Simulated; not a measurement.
# H₂BrO (doublet): from Hartree-Fock to the top rungs at distance O1–H3 along a hydrogen transfer = 0.960 Å, cc-pVDZ, part 2 of 2

Gaussian basis; cc-pVDZ, core rule «outside noble gas», up to 15 orbitals frozen. Earlier steps stand in the parts before.

### Step 8. CCSDT(Q) on UHF

File in.yaml:

```yaml
crystal:
  periodic: [false, false, false]
  atoms:
    - {symbol: O, position_ang: [-0.966305, -0.231644, 0.000000]}
    - {symbol: H, position_ang: [-1.215614, 0.694932, 0.000000]}
    - {symbol: H, position_ang: [-0.006776, -0.231644, 0.000000]}
    - {symbol: Br, position_ang: [2.188695, -0.231644, 0.000000]}
basis:
  gaussian: {orbitals: cc-pVDZ}
magnetization: {spin_polarized: true, initial_magnetization: 1}
correlation: {method: ccsdt_q, electrons: outside_noble_gas}
```

Run with:

```bash
$ dft run in.yaml --threads 1 --pin off --events-out ev --progress --plain --max-ram 2393MiB
```

Output:

```text
Functional definition: HF
  name "HF"
  cite "Fock, Z. Phys. 61, 126 (1930) doi:10.1007/BF01340294"
  parent pbe
  exchange = exact_x
  correlation = 0
908 factors; integrals over basis functions are off by at most 1.5e-7 eV
mean field evaluation 1: about -72064.2202 eV, gradient 2.3e1 eV
mean field evaluation 2: about -72064.2377 eV, gradient 2.3e1 eV
mean field evaluation 4: about -72066.2765 eV, gradient 1.4e0 eV
mean field evaluation 8: about -72066.2973 eV, gradient 3.0e-4 eV
mean field evaluation 16: about -72066.2563 eV, gradient 1.4e0 eV
mean field evaluation 32: about -72066.2973 eV, gradient 4.5e-6 eV
mean field evaluation 64: about -72066.2828 eV, gradient 4.3e-1 eV
mean field evaluation 96: about -72066.2964 eV, gradient 2.3e-2 eV
mean field evaluation 128: about -72066.2302 eV, gradient 2.5e0 eV
mean field evaluation 160: about -72066.2276 eV, gradient 5.5e-1 eV
mean field evaluation 192: about -72063.6539 eV, gradient 8.2e-2 eV
mean field evaluation 224: about -72066.1838 eV, gradient 3.1e-2 eV
mean field evaluation 256: about -72066.1819 eV, gradient 2.3e-1 eV
mean field evaluation 288: about -72063.6549 eV, gradient 1.9e-2 eV
mean field evaluation 320: about -72066.2965 eV, gradient 2.4e-1 eV
mean field evaluation 352: about -72063.6437 eV, gradient 7.5e-2 eV
mean field -72066.29730151 eV, -2648.3875775398 hartree, gradient 1.8e-6 eV, S^2 0.755814; 15 other end points of the search recorded, 0 dependent functions left out
determinant -72066.29730151 eV, -2648.3875775398 hartree, with singles and doubles -72075.02148477 eV, -2648.7081853612 hartree
determinant -72066.28420690 eV, -2648.3870963216 hartree, with singles and doubles -72075.00579840 eV, -2648.7076088978 hartree
determinant -72066.18229229 eV, -2648.3833510290 hartree, with singles and doubles -72074.93474619 eV, -2648.7049977771 hartree
determinant -72063.65492887 eV, -2648.2904721364 hartree, with singles and doubles -72071.78502754 eV, -2648.5892477518 hartree
determinant -72063.64361563 eV, -2648.2900563825 hartree, with singles and doubles -72072.86140588 eV, -2648.6288039260 hartree
determinant -72066.29730151 eV, -2648.3875775398 hartree, with singles and doubles -72075.02162648 eV, -2648.7081905688 hartree
determinant -72066.28420690 eV, -2648.3870963216 hartree, with singles and doubles -72075.00579060 eV, -2648.7076086109 hartree
determinant -72066.18229229 eV, -2648.3833510290 hartree, with singles and doubles -72074.93459909 eV, -2648.7049923712 hartree
15 core orbitals not correlated: weight in the atoms' cores, before any rotation towards them, 1.000 or more for the frozen orbitals, at most 0.000 for the correlated occupied ones
reference -72066.29730151 eV, -2648.3875775398 hartree; 8, 7 occupied and 28, 29 virtual orbitals, 908 factors
second order -8.09277002 eV of doubles, -0.00000000 eV of singles
cycle   1  -8.52832760 eV  change   -4.4e-1 eV  update   5.3e-2
cycle   2  -8.79663148 eV  change   -2.7e-1 eV  update   1.8e-2
cycle   3  -8.85169333 eV  change   -5.5e-2 eV  update   9.1e-3
cycle   4  -8.84977848 eV  change    1.9e-3 eV  update   2.7e-3
cycle   5  -8.84927584 eV  change    5.0e-4 eV  update   2.7e-3
cycle   6  -8.84966828 eV  change   -3.9e-4 eV  update   1.7e-3
cycle   7  -8.84982653 eV  change   -1.6e-4 eV  update   1.1e-3
cycle   8  -8.84997172 eV  change   -1.5e-4 eV  update   4.1e-4
cycle   9  -8.85001281 eV  change   -4.1e-5 eV  update   1.9e-4
cycle  10  -8.84997191 eV  change    4.1e-5 eV  update   7.5e-5
cycle  11  -8.84993316 eV  change    3.9e-5 eV  update   3.4e-5
cycle  12  -8.84995944 eV  change   -2.6e-5 eV  update   1.7e-5
cycle  13  -8.84996750 eV  change   -8.1e-6 eV  update   8.2e-6
cycle  14  -8.84997362 eV  change   -6.1e-6 eV  update   4.5e-6
cycle  15  -8.84997564 eV  change   -2.0e-6 eV  update   1.9e-6
cycle  16  -8.84997522 eV  change    4.2e-7 eV  update   9.8e-7
perturbative correction -0.01740193 eV, -0.0006395092 hartree
Total energy: -72075.16467866 eV, -2648.7134476395 hartree
```

It took 39 s on 1 thread of Arm Neoverse V2, shared host; peak memory 0.55 GiB.

From the report: ⟨S²⟩ of the determinant 0.756 (pure doublet: 0.75); correlation -8.8674 eV; T1 0.007; largest double amplitude 0.05.

### Step 9. CASSCF and MRCISD+Q, 3 electrons in 3 orbitals

in.yaml: that of step 8 with these lines changed.

```diff
@@ -9,3 +9,3 @@
   gaussian: {orbitals: cc-pVDZ}
-magnetization: {spin_polarized: true, initial_magnetization: 1}
-correlation: {method: ccsdt_q, electrons: outside_noble_gas}
+magnetization: {spin_polarized: false, initial_magnetization: 1}
+correlation: {method: fic_mrcisd_q, electrons: outside_noble_gas, active_space: {window: {electrons: 3, orbitals: 3}}}
```

The command is unchanged.

Output:

```text
Functional definition: HF
  name "HF"
  cite "Fock, Z. Phys. 61, 126 (1930) doi:10.1007/BF01340294"
  parent pbe
  exchange = exact_x
  correlation = 0
531 factors; integrals over basis functions are off by at most 1.4e-3 eV
mean field evaluation 1: about -72064.2191 eV, gradient 3.2e1 eV
mean field evaluation 2: about -72064.2194 eV, gradient 3.2e1 eV
mean field evaluation 4: about -72066.1835 eV, gradient 1.9e0 eV
mean field evaluation 8: about -72066.2015 eV, gradient 7.5e-4 eV
mean field evaluation 16: about -72066.1881 eV, gradient 4.1e-2 eV
mean field evaluation 32: about -72066.1884 eV, gradient 4.7e-2 eV
mean field evaluation 64: about -72066.2007 eV, gradient 7.6e-3 eV
mean field evaluation 96: about -72066.0804 eV, gradient 1.1e0 eV
mean field -72066.20151168 eV, -2648.3840573285 hartree, gradient 1.6e-6 eV, S^2 0.750000; 10 other end points of the search recorded, 0 dependent functions left out
reference -72066.20151168 eV, -2648.3840573285 hartree; 23, 22 occupied and 28, 29 virtual orbitals, 531 factors
state -72066.77134824 eV, -2648.4049984359 hartree
contracted CI cycle   1: correlation 0.00000000 eV, 0.0000000000 hartree, residual 2.86e1 eV
contracted CI cycle   2: correlation -7.47897476 eV, -0.2748472532 hartree, residual 4.28e0 eV
contracted CI cycle   3: correlation -7.65097675 eV, -0.2811682094 hartree, residual 9.72e-1 eV
contracted CI cycle   4: correlation -7.66176253 eV, -0.2815645797 hartree, residual 2.17e-1 eV
contracted CI cycle   5: correlation -7.66232751 eV, -0.2815853421 hartree, residual 7.10e-2 eV
contracted CI cycle   6: correlation -7.66239859 eV, -0.2815879545 hartree, residual 2.66e-2 eV
contracted CI cycle   7: correlation -7.66240977 eV, -0.2815883652 hartree, residual 1.06e-2 eV
contracted CI cycle   8: correlation -7.66241127 eV, -0.2815884203 hartree, residual 3.58e-3 eV
contracted CI cycle   9: correlation -7.66241147 eV, -0.2815884277 hartree, residual 1.44e-3 eV
contracted CI cycle  10: correlation -7.66241150 eV, -0.2815884288 hartree, residual 5.92e-4 eV
state -72066.77134824 eV, -2648.4049984359 hartree; corrected -72075.09902804 eV, -2648.7110350236 hartree
Total energy: -72075.09902804 eV, -2648.7110350236 hartree
```

It took 6 s on 1 thread of Arm Neoverse V2, shared host.

From the report: 5 determinants; active occupations 1.98, 1.00, 0.02.

### Step 10. CASSCF and NEVPT2, 3 electrons in 3 orbitals

in.yaml: that of step 9 with these lines changed.

```diff
@@ -10,2 +10,2 @@
 magnetization: {spin_polarized: false, initial_magnetization: 1}
-correlation: {method: fic_mrcisd_q, electrons: outside_noble_gas, active_space: {window: {electrons: 3, orbitals: 3}}}
+correlation: {method: sc_nevpt2, electrons: outside_noble_gas, active_space: {window: {electrons: 3, orbitals: 3}}}
```

Launched as before.

Output:

```text
Functional definition: HF
  name "HF"
  cite "Fock, Z. Phys. 61, 126 (1930) doi:10.1007/BF01340294"
  parent pbe
  exchange = exact_x
  correlation = 0
531 factors; integrals over basis functions are off by at most 1.4e-3 eV
mean field evaluation 1: about -72064.2191 eV, gradient 3.2e1 eV
mean field evaluation 2: about -72064.2194 eV, gradient 3.2e1 eV
mean field evaluation 4: about -72066.1835 eV, gradient 1.9e0 eV
mean field evaluation 8: about -72066.2015 eV, gradient 7.5e-4 eV
mean field evaluation 16: about -72066.1881 eV, gradient 4.1e-2 eV
mean field evaluation 32: about -72066.1884 eV, gradient 4.7e-2 eV
mean field evaluation 64: about -72066.2007 eV, gradient 7.6e-3 eV
mean field evaluation 96: about -72066.0804 eV, gradient 1.1e0 eV
mean field -72066.20151168 eV, -2648.3840573285 hartree, gradient 1.6e-6 eV, S^2 0.750000; 10 other end points of the search recorded, 0 dependent functions left out
reference -72066.20151168 eV, -2648.3840573285 hartree; 23, 22 occupied and 28, 29 virtual orbitals, 531 factors
state -72066.77134824 eV, -2648.4049984359 hartree
state -72066.77134824 eV, -2648.4049984359 hartree; corrected -72074.43600550 eV, -2648.6866693947 hartree
Total energy: -72074.43600550 eV, -2648.6866693947 hartree
```

Run time: 5.5 s. Hardware: 1 thread of Arm Neoverse V2, shared host.

From the report: 5 determinants; active occupations 1.98, 1.00, 0.02.

### Step 11. CASSCF and MRCISD+Q, 15 electrons in 10 orbitals

in.yaml: that of step 10 with these lines changed.

```diff
@@ -10,2 +10,2 @@
 magnetization: {spin_polarized: false, initial_magnetization: 1}
-correlation: {method: sc_nevpt2, electrons: outside_noble_gas, active_space: {window: {electrons: 3, orbitals: 3}}}
+correlation: {method: fic_mrcisd_q, electrons: outside_noble_gas, active_space: {window: {electrons: 15, orbitals: 10}, shells: [{species: Br, l: s, shell: 4}, {species: Br, l: p, shell: 4}, {species: H, l: s, shell: 1}, {species: O, l: s, shell: 2}, {species: O, l: p, shell: 2}]}}
```

Same command.

Output:

```text
Functional definition: HF
  name "HF"
  cite "Fock, Z. Phys. 61, 126 (1930) doi:10.1007/BF01340294"
  parent pbe
  exchange = exact_x
  correlation = 0
908 factors; integrals over basis functions are off by at most 1.5e-7 eV
mean field evaluation 1: about -72064.2023 eV, gradient 3.2e1 eV
mean field evaluation 2: about -72064.2195 eV, gradient 3.2e1 eV
mean field evaluation 4: about -72066.1805 eV, gradient 1.9e0 eV
mean field evaluation 8: about -72066.2014 eV, gradient 1.3e-1 eV
mean field evaluation 16: about -72066.1521 eV, gradient 2.9e0 eV
mean field evaluation 32: about -72066.1759 eV, gradient 6.7e-1 eV
mean field evaluation 64: about -72066.2008 eV, gradient 7.7e-3 eV
mean field evaluation 96: about -72066.0810 eV, gradient 1.1e0 eV
mean field evaluation 128: about -72066.1886 eV, gradient 1.1e-3 eV
mean field -72066.20154952 eV, -2648.3840587191 hartree, gradient 4.9e-6 eV, S^2 0.750000; 10 other end points of the search recorded, 0 dependent functions left out
reference -72066.20154952 eV, -2648.3840587191 hartree; 23, 22 occupied and 28, 29 virtual orbitals, 908 factors
state -72067.61962031 eV, -2648.4361718593 hartree
contracted CI cycle   1: correlation 0.00000000 eV, 0.0000000000 hartree, residual 2.70e1 eV
contracted CI cycle   2: correlation -6.70547137 eV, -0.2464215278 hartree, residual 4.95e0 eV
contracted CI cycle   3: correlation -6.93870723 eV, -0.2549927875 hartree, residual 1.08e0 eV
contracted CI cycle   4: correlation -6.95044558 eV, -0.2554241639 hartree, residual 2.77e-1 eV
contracted CI cycle   5: correlation -6.95124772 eV, -0.2554536419 hartree, residual 6.15e-2 eV
contracted CI cycle   6: correlation -6.95128228 eV, -0.2554549121 hartree, residual 1.41e-2 eV
contracted CI cycle   7: correlation -6.95128438 eV, -0.2554549892 hartree, residual 3.40e-3 eV
contracted CI cycle   8: correlation -6.95128449 eV, -0.2554549933 hartree, residual 8.61e-4 eV
state -72067.61962031 eV, -2648.4361718593 hartree; corrected -72075.12647905 eV, -2648.7120438296 hartree
Total energy: -72075.12647905 eV, -2648.7120438296 hartree
Checks for a lower state left out: starts, orbital_swaps
```

It took 8.5 s on 1 thread of Arm Neoverse V2, shared host; peak memory 0.55 GiB.

From the report: 2,648 determinants; active occupations 2.00, 2.00, 2.00, 2.00, 2.00, 1.98, 1.98, 1.00, 0.02, 0.02.

### Step 12. CASSCF and NEVPT2, 15 electrons in 10 orbitals

File in.yaml:

```yaml
crystal:
  periodic: [false, false, false]
  atoms:
    - {symbol: O, position_ang: [-0.966305, -0.231644, 0.000000]}
    - {symbol: H, position_ang: [-1.215614, 0.694932, 0.000000]}
    - {symbol: H, position_ang: [-0.006776, -0.231644, 0.000000]}
    - {symbol: Br, position_ang: [2.188695, -0.231644, 0.000000]}
basis:
  gaussian: {orbitals: cc-pVDZ}
magnetization: {spin_polarized: false, initial_magnetization: 1}
correlation: {method: sc_nevpt2, electrons: outside_noble_gas, active_space: {window: {electrons: 15, orbitals: 10}, shells: [{species: Br, l: s, shell: 4}, {species: Br, l: p, shell: 4}, {species: H, l: s, shell: 1}, {species: O, l: s, shell: 2}, {species: O, l: p, shell: 2}]}}
```

Launched as before.

Output:

```text
Functional definition: HF
  name "HF"
  cite "Fock, Z. Phys. 61, 126 (1930) doi:10.1007/BF01340294"
  parent pbe
  exchange = exact_x
  correlation = 0
908 factors; integrals over basis functions are off by at most 1.5e-7 eV
mean field evaluation 1: about -72064.2023 eV, gradient 3.2e1 eV
mean field evaluation 2: about -72064.2195 eV, gradient 3.2e1 eV
mean field evaluation 4: about -72066.1805 eV, gradient 1.9e0 eV
mean field evaluation 8: about -72066.2014 eV, gradient 1.3e-1 eV
mean field evaluation 16: about -72066.1521 eV, gradient 2.9e0 eV
mean field evaluation 32: about -72066.1759 eV, gradient 6.7e-1 eV
mean field evaluation 64: about -72066.2008 eV, gradient 7.7e-3 eV
mean field evaluation 96: about -72066.0810 eV, gradient 1.1e0 eV
mean field evaluation 128: about -72066.1886 eV, gradient 1.1e-3 eV
mean field -72066.20154952 eV, -2648.3840587191 hartree, gradient 4.9e-6 eV, S^2 0.750000; 10 other end points of the search recorded, 0 dependent functions left out
reference -72066.20154952 eV, -2648.3840587191 hartree; 23, 22 occupied and 28, 29 virtual orbitals, 908 factors
state -72067.61962031 eV, -2648.4361718593 hartree
state -72067.61962031 eV, -2648.4361718593 hartree; corrected -72073.77844116 eV, -2648.6625043510 hartree
Total energy: -72073.77844116 eV, -2648.6625043510 hartree
Checks for a lower state left out: starts, orbital_swaps
```

It took 5.5 s on 1 thread of Arm Neoverse V2, shared host.

From the report: 2,648 determinants; active occupations 2.00, 2.00, 2.00, 2.00, 2.00, 1.98, 1.98, 1.00, 0.02, 0.02.

### Step 13. How many determinants matter

Natural occupations of the CASSCF valence state about the gap (report; correlated orbitals 4 to 10): 1.999, 1.999, 1.980, 1.978, 1.000, 0.023, 0.021. The count of effectively unpaired electrons, Σ n²(2 − n)², is 1.01; a single determinant of this spin has 1.

### Step 14. The ladder

The yardstick is UCCSDT(Q), where the cluster series has nearly closed. Rows without a time come out of other runs: HF, MP2 and CCSD of CCSD(T), CCSDT of CCSDT(Q), CASSCF and MRCISD of the multireference runs. The times of RCCSD(T), UCCSD(T) include forces.

Differences are taken before rounding.

| method | energy from the lowest RHF (kcal/mol) | from UCCSDT(Q) (kcal/mol) | time |
| --- | --- | --- | --- |
| RHF | 0.00 | +206.70 |  |
| UHF | -2.21 | +204.49 |  |
| RMP2 | -189.15 | +17.55 |  |
| UMP2 | -188.83 | +17.86 |  |
| CISD | -187.69 | +19.00 | 6.5 s |
| RCCSD | -203.30 | +3.40 |  |
| UCCSD | -203.40 | +3.30 |  |
| RCCSD(T) | -206.02 | +0.67 | 31 s |
| UCCSD(T) | -206.08 | +0.62 | 30 s |
| BCCD(T) | -206.03 | +0.67 | 10 s |
| RCCSDT | -206.24 | +0.45 |  |
| UCCSDT | -206.29 | +0.40 |  |
| RCCSDT(Q) | -206.65 | +0.05 | 46 s |
| UCCSDT(Q) | -206.70 | 0 | 39 s |
| CASSCF pair | -13.14 | +193.55 |  |
| NEVPT2 pair | -189.89 | +16.80 | 5.5 s |
| MRCISD pair | -189.84 | +16.86 |  |
| MRCISD+Q pair | -205.18 | +1.51 | 6 s |
| CASSCF valence | -32.70 | +173.99 |  |
| NEVPT2 valence | -174.73 | +31.97 | 5.5 s |
| MRCISD valence | -193.00 | +13.69 |  |
| MRCISD+Q valence | -205.81 | +0.88 | 8.5 s |

Among the levels timed on like hardware and quicker than the yardstick, those that no quicker one beats, quickest first: NEVPT2 valence (5.5 s, +31.97 kcal/mol); NEVPT2 pair (5.5 s, +16.80 kcal/mol); MRCISD+Q pair (6 s, +1.51 kcal/mol); MRCISD+Q valence (8.5 s, +0.88 kcal/mol); BCCD(T) (10 s, +0.67 kcal/mol); UCCSD(T) (30 s, +0.62 kcal/mol).

### Step 15. Results

This closing draws on all 2 parts.

| quantity | value |
| --- | --- |
| UCCSDT(Q) below the RHF energy | -8.9632 eV |
| RMP2 from UCCSDT(Q) | +17.55 kcal/mol |
| UMP2 from UCCSDT(Q) | +17.86 kcal/mol |
| RCCSD from UCCSDT(Q) | +3.40 kcal/mol |
| RCCSD(T) from UCCSDT(Q) | +0.67 kcal/mol |
| UCCSD(T) from UCCSDT(Q) | +0.62 kcal/mol |
| RCCSDT(Q) from UCCSDT(Q) | +0.05 kcal/mol |
| NEVPT2 pair from UCCSDT(Q) | +16.80 kcal/mol |
| MRCISD+Q pair from UCCSDT(Q) | +1.51 kcal/mol |
| NEVPT2 valence from UCCSDT(Q) | +31.97 kcal/mol |
| levels within 1 kcal/mol (43 meV) | RCCSD(T), UCCSD(T), BCCD(T), RCCSDT, UCCSDT, RCCSDT(Q), MRCISD+Q valence |
| T1 diagnostic | 0.010 |
| effectively unpaired electrons | 1.01 |

In words: RCCSD(T) lands +0.67 kcal/mol from the yardstick (0.3 % of the correlation energy). One determinant dominates. Of the multireference levels listed MRCISD+Q valence comes nearest in total energy (+0.88 kcal/mol), which doesn't show that its space is the better one. These misses are within one basis, not against nature; the frozen cores of restricted and unrestricted runs differ, which can shift their rows.

UCCSD(T) reaches 0.62 kcal/mol from the reference in 30 s, where UCCSDT(Q) took 39 s; the quickest level in the cost chart, NEVPT2 valence, takes 5.5 s and misses by 31.97 kcal/mol.
